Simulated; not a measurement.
# SiGeH6 (singlet): correlated methods under varied settings at distance Ge1–H5 along a hydrogen transfer = 2.280 Å, part 2 of 2

Gaussian basis; the settings change from run to run. The steps go on from the part before.

### 7 MRCISD+Q(relaxed)(4,4)/STO-3G

The input, in.yaml:

```yaml
crystal:
  periodic: [false, false, false]
  atoms:
    - {symbol: Ge, position_ang: [-1.102294, 0.016507, 0.000000]}
    - {symbol: H, position_ang: [-1.613744, 1.463106, 0.000001]}
    - {symbol: H, position_ang: [-1.613743, -0.706793, 1.252791]}
    - {symbol: H, position_ang: [-1.613744, -0.706793, -1.252792]}
    - {symbol: H, position_ang: [1.177706, 0.016507, 0.000000]}
    - {symbol: Si, position_ang: [2.741706, 0.016507, 0.000000]}
    - {symbol: H, position_ang: [3.353887, -0.857778, 1.090012]}
    - {symbol: H, position_ang: [3.353887, -0.857777, -1.090013]}
basis:
  gaussian: {orbitals: STO-3G, point_charges: [{charge: 1.00, position_ang: [7.629, 0.937, 0.670]}]}
correlation: {method: fic_mrcisd_q_relaxed, electrons: all, active_space: {window: {electrons: 4, orbitals: 4}}}
```

Started as:

```sh
$ dft run in.yaml --threads 1 --pin off --events-out ev --progress --plain --max-ram 2393MiB
```

Standard output:

```text
Functional definition: HF
  name "HF"
  cite "Fock, Z. Phys. 61, 126 (1930) doi:10.1007/BF01340294"
  parent pbe
  exchange = exact_x
  correlation = 0
348 factors; integrals over basis functions are off by at most 2.7e-5 eV
mean field evaluation 1: about -63691.1051 eV, gradient 9.1e0 eV
mean field evaluation 2: about -63691.1176 eV, gradient 9.1e0 eV
mean field evaluation 4: about -63691.7113 eV, gradient 1.3e0 eV
mean field evaluation 8: about -63691.7229 eV, gradient 5.9e-3 eV
mean field -63691.72293238 eV, -2340.6276459645 hartree, gradient 6.9e-6 eV, S^2 0.000000; 0 other end points of the search recorded, 0 dependent functions left out; unrestricted orbitals would lower it
reference -63691.72293238 eV, -2340.6276459645 hartree; 26, 26 occupied and 7, 7 virtual orbitals, 348 factors
state -63694.04060537 eV, -2340.7128188759 hartree
contracted CI cycle   1: correlation 0.00000000 eV, 0.0000000000 hartree, residual 1.07e1 eV
contracted CI cycle   2: correlation -2.46296695 eV, -0.0905123660 hartree, residual 2.87e0 eV
contracted CI cycle   3: correlation -2.54976929 eV, -0.0937022932 hartree, residual 5.98e-1 eV
contracted CI cycle   4: correlation -2.55539812 eV, -0.0939091489 hartree, residual 2.42e-1 eV
contracted CI cycle   5: correlation -2.55648984 eV, -0.0939492686 hartree, residual 1.00e-1 eV
contracted CI cycle   6: correlation -2.55664831 eV, -0.0939550924 hartree, residual 3.58e-2 eV
contracted CI cycle   7: correlation -2.55666589 eV, -0.0939557384 hartree, residual 1.05e-2 eV
contracted CI cycle   8: correlation -2.55666815 eV, -0.0939558215 hartree, residual 4.57e-3 eV
contracted CI cycle   9: correlation -2.55666850 eV, -0.0939558344 hartree, residual 1.77e-3 eV
state -63694.04060537 eV, -2340.7128188759 hartree; corrected -63696.78128081 eV, -2340.8135368406 hartree
state -63694.03100239 eV, -2340.7124659729 hartree
contracted CI cycle   1: correlation 0.00000000 eV, 0.0000000000 hartree, residual 1.07e1 eV
contracted CI cycle   2: correlation -2.46942273 eV, -0.0907496114 hartree, residual 2.92e0 eV
contracted CI cycle   3: correlation -2.55781323 eV, -0.0939979026 hartree, residual 6.01e-1 eV
contracted CI cycle   4: correlation -2.56317474 eV, -0.0941949345 hartree, residual 2.43e-1 eV
contracted CI cycle   5: correlation -2.56425021 eV, -0.0942344570 hartree, residual 1.04e-1 eV
contracted CI cycle   6: correlation -2.56442471 eV, -0.0942408700 hartree, residual 3.75e-2 eV
contracted CI cycle   7: correlation -2.56444337 eV, -0.0942415556 hartree, residual 1.02e-2 eV
contracted CI cycle   8: correlation -2.56444571 eV, -0.0942416416 hartree, residual 4.94e-3 eV
contracted CI cycle   9: correlation -2.56444621 eV, -0.0942416600 hartree, residual 2.03e-3 eV
state -63694.03100239 eV, -2340.7124659729 hartree; corrected -63696.78115488 eV, -2340.8135322128 hartree
state -63694.04060537 eV, -2340.7128188759 hartree; corrected -63696.78128081 eV, -2340.8135368406 hartree
state -63694.03769132 eV, -2340.7127117865 hartree
contracted CI cycle   1: correlation -0.00000000 eV, -0.0000000000 hartree, residual 1.07e1 eV
contracted CI cycle   2: correlation -2.46537896 eV, -0.0906010057 hartree, residual 2.88e0 eV
contracted CI cycle   3: correlation -2.55230708 eV, -0.0937955552 hartree, residual 5.98e-1 eV
contracted CI cycle   4: correlation -2.55794562 eV, -0.0940027676 hartree, residual 2.42e-1 eV
contracted CI cycle   5: correlation -2.55904138 eV, -0.0940430360 hartree, residual 1.00e-1 eV
contracted CI cycle   6: correlation -2.55920079 eV, -0.0940488943 hartree, residual 3.59e-2 eV
contracted CI cycle   7: correlation -2.55921856 eV, -0.0940495474 hartree, residual 1.06e-2 eV
contracted CI cycle   8: correlation -2.55922087 eV, -0.0940496321 hartree, residual 4.61e-3 eV
contracted CI cycle   9: correlation -2.55922122 eV, -0.0940496453 hartree, residual 1.79e-3 eV
state -63694.03769132 eV, -2340.7127117865 hartree; corrected -63696.78132199 eV, -2340.8135383541 hartree
state -63694.03769132 eV, -2340.7127117865 hartree; corrected -63696.78132199 eV, -2340.8135383541 hartree
the orbitals are reached from a further start. From the first start the search ends at -63694.03954329 eV, -2340.7127798451 hartree
WARN: the results are in doubt because another end's mean lies 0.003 eV lower, and its corrected mean 0.000 eV higher
Total energy: -63696.78132199 eV, -2340.8135383541 hartree
In doubt: another end's mean lies 0.003 eV lower, and its corrected mean 0.000 eV higher
```

Wall time 3.4 s (1 thread of Intel Xeon Platinum 8375C at 2.90GHz, shared host).

From the report: 36 determinants; active occupations 1.97, 1.50, 0.50, 0.03. Mind the lines of doubt at the end of the log.

### 8 CCSDT(Q)/B on RHF/STO-3G

in.yaml, as its differences from that of step 7:

```diff
@@ -12,3 +12,6 @@
 basis:
-  gaussian: {orbitals: STO-3G, point_charges: [{charge: 1.00, position_ang: [7.629, 0.937, 0.670]}]}
-correlation: {method: fic_mrcisd_q_relaxed, electrons: all, active_space: {window: {electrons: 4, orbitals: 4}}}
+  gaussian: {orbitals: STO-3G}
+magnetization: {spin_polarized: false}
+correlation: {method: ccsdt_q_b, electrons: outside_noble_gas}
+accuracy: high
+output: {forces: true}
```

The command is unchanged.

Standard output:

```text
Functional definition: HF
  name "HF"
  cite "Fock, Z. Phys. 61, 126 (1930) doi:10.1007/BF01340294"
  parent pbe
  exchange = exact_x
  correlation = 0
488 factors; integrals over basis functions are off by at most 1.7e-8 eV
mean field evaluation 1: about -63691.1752 eV, gradient 8.9e0 eV
mean field evaluation 2: about -63691.1898 eV, gradient 8.8e0 eV
mean field evaluation 4: about -63691.6525 eV, gradient 1.2e0 eV
mean field evaluation 8: about -63691.6627 eV, gradient 1.0e-2 eV
mean field evaluation 16: about -63691.6570 eV, gradient 2.7e-1 eV
mean field -63691.66272813 eV, -2340.6254334992 hartree, gradient 4.7e-8 eV, S^2 0.000000; 0 other end points of the search recorded, 0 dependent functions left out; unrestricted orbitals would lower it
unrestricted determinant -63693.44027540 eV, -2340.6907571566 hartree, S^2 0.9396
19 core orbitals not correlated, not the lowest: weight in the atoms' cores, before any rotation towards them, 0.625 or more for the frozen orbitals, at most 0.322 for the correlated occupied ones
reference -63691.66272813 eV, -2340.6254334992 hartree; 7, 7 occupied and 7, 7 virtual orbitals, 488 factors
second order -2.97755797 eV of doubles, -0.00000000 eV of singles
cycle   1  -3.65471421 eV  change    -1.0e0 eV  update   1.3e-1
cycle   2  -4.14755675 eV  change   -4.9e-1 eV  update   8.9e-2
cycle   3  -4.41963681 eV  change   -2.7e-1 eV  update   6.5e-2
cycle   4  -4.99994898 eV  change   -5.8e-1 eV  update   4.8e-2
cycle   5  -4.89461869 eV  change    1.1e-1 eV  update   1.1e-2
cycle   6  -4.95297727 eV  change   -5.8e-2 eV  update   6.5e-3
cycle   7  -4.95981879 eV  change   -6.8e-3 eV  update   1.6e-3
cycle   8  -4.94751606 eV  change    1.2e-2 eV  update   1.2e-3
cycle   9  -4.94905350 eV  change   -1.5e-3 eV  update   3.8e-4
cycle  10  -4.95018212 eV  change   -1.1e-3 eV  update   1.9e-4
cycle  11  -4.95041586 eV  change   -2.3e-4 eV  update   5.0e-5
cycle  12  -4.95041530 eV  change    5.5e-7 eV  update   1.2e-5
cycle  13  -4.95040388 eV  change    1.1e-5 eV  update   4.0e-6
cycle  14  -4.95040683 eV  change   -2.9e-6 eV  update   1.6e-6
cycle  15  -4.95040614 eV  change    6.8e-7 eV  update   6.0e-7
cycle  16  -4.95040654 eV  change   -4.0e-7 eV  update   1.8e-7
cycle  17  -4.95040696 eV  change   -4.3e-7 eV  update   9.8e-8
cycle  18  -4.95040665 eV  change    3.2e-7 eV  update   6.7e-8
cycle  19  -4.95040248 eV  change    4.2e-6 eV  update   1.2e-6
cycle  20  -4.95039945 eV  change    3.0e-6 eV  update   6.6e-7
cycle  21  -4.95039738 eV  change    2.1e-6 eV  update   3.2e-7
cycle  22  -4.95039698 eV  change    4.0e-7 eV  update   9.1e-8
cycle  23  -4.95039693 eV  change    5.3e-8 eV  update   2.9e-8
cycle  24  -4.95039696 eV  change   -3.1e-8 eV  update   7.8e-9
cycle  25  -4.95039698 eV  change   -1.8e-8 eV  update   2.7e-9
cycle  26  -4.95039698 eV  change    1.2e-9 eV  update   1.3e-9
cycle  27  -4.95039698 eV  change   7.6e-10 eV  update  3.7e-10
perturbative correction -0.00955846 eV, -0.0003512671 hartree
WARN: these amplitudes may be one of several solutions (largest doubles amplitude 0.56, level shift 1.93 eV)
the calculation of the forces begins
mean field evaluation 32: about -63691.6627 eV, gradient 4.7e-8 eV
Total energy: -63696.62268357 eV, -2340.8077084997 hartree
Atom 0 at    -1.102294     0.016507     0.000000 Å, force    -0.935574    -0.153264    -0.000000 eV/Å
Atom 1 at    -1.613744     1.463106     0.000001 Å, force     0.455304    -1.286523     0.000000 eV/Å
Atom 2 at    -1.613743    -0.706793     1.252791 Å, force     0.419598     0.647336    -1.116949 eV/Å
Atom 3 at    -1.613744    -0.706793    -1.252792 Å, force     0.419598     0.647336     1.116949 eV/Å
Atom 4 at     1.177706     0.016507     0.000000 Å, force     0.591779     0.004392    -0.000000 eV/Å
Atom 5 at     2.741706     0.016507     0.000000 Å, force     1.008044    -1.847857     0.000000 eV/Å
Atom 6 at     3.353887    -0.857778     1.090012 Å, force    -0.979374     0.994290    -0.407951 eV/Å
Atom 7 at     3.353887    -0.857777    -1.090013 Å, force    -0.979374     0.994290     0.407951 eV/Å
Dipole moment:     0.061672     0.150287    -0.000000 e Å
```

Run time: 16 s. Hardware: 1 thread of Intel Xeon Platinum 8375C at 2.90GHz, shared host; peak memory 0.32 GiB.

From the report: correlation -4.9600 eV; T1 0.030; largest double amplitude 0.56. The report flags that the cluster equations may have other roots.

### 9 The runs in one table

 † marks a result that the program doubts.

```tsv
level	correlated	functions	energy (eV)	time
BCCD on RHF/def2-mTZVP	outside noble gas	76	-64432.4008	6 s
CCSD(T) on RHF/STO-3G †	outside noble gas	33	-63696.5683	0.66 s
CCSD(T) on RHF/def2-mTZVP	outside noble gas	76	-64432.7740	4.1 s
MRCISD+Q(2,5)/STO-3G †	outside noble gas	33	-63696.6329	9 s
BCCD(T) on RHF/cc-pVDZ	outside noble gas	75	-64433.5770	12 s
MRCISD+Q(relaxed)(4,4)/STO-3G (beside a point charge) †	all	33	-63696.7813	3.4 s
CCSDT(Q)/B on RHF/STO-3G †	outside noble gas	33	-63696.6227	16 s
```

### 10 Outcome

The summary covers parts 1 to 2.

```
quantity                             value
    runs                                 7
quickest   CCSD(T) on RHF/STO-3G †, 0.66 s
 slowest  CCSDT(Q)/B on RHF/STO-3G †, 16 s
```

In words: Total energies in different bases, with other cores or another treatment of relativity can't be set against each other. CCSDT(Q)/B on RHF/STO-3G † took 24 times as long as CCSD(T) on RHF/STO-3G †; the jobs differ in more than the method.
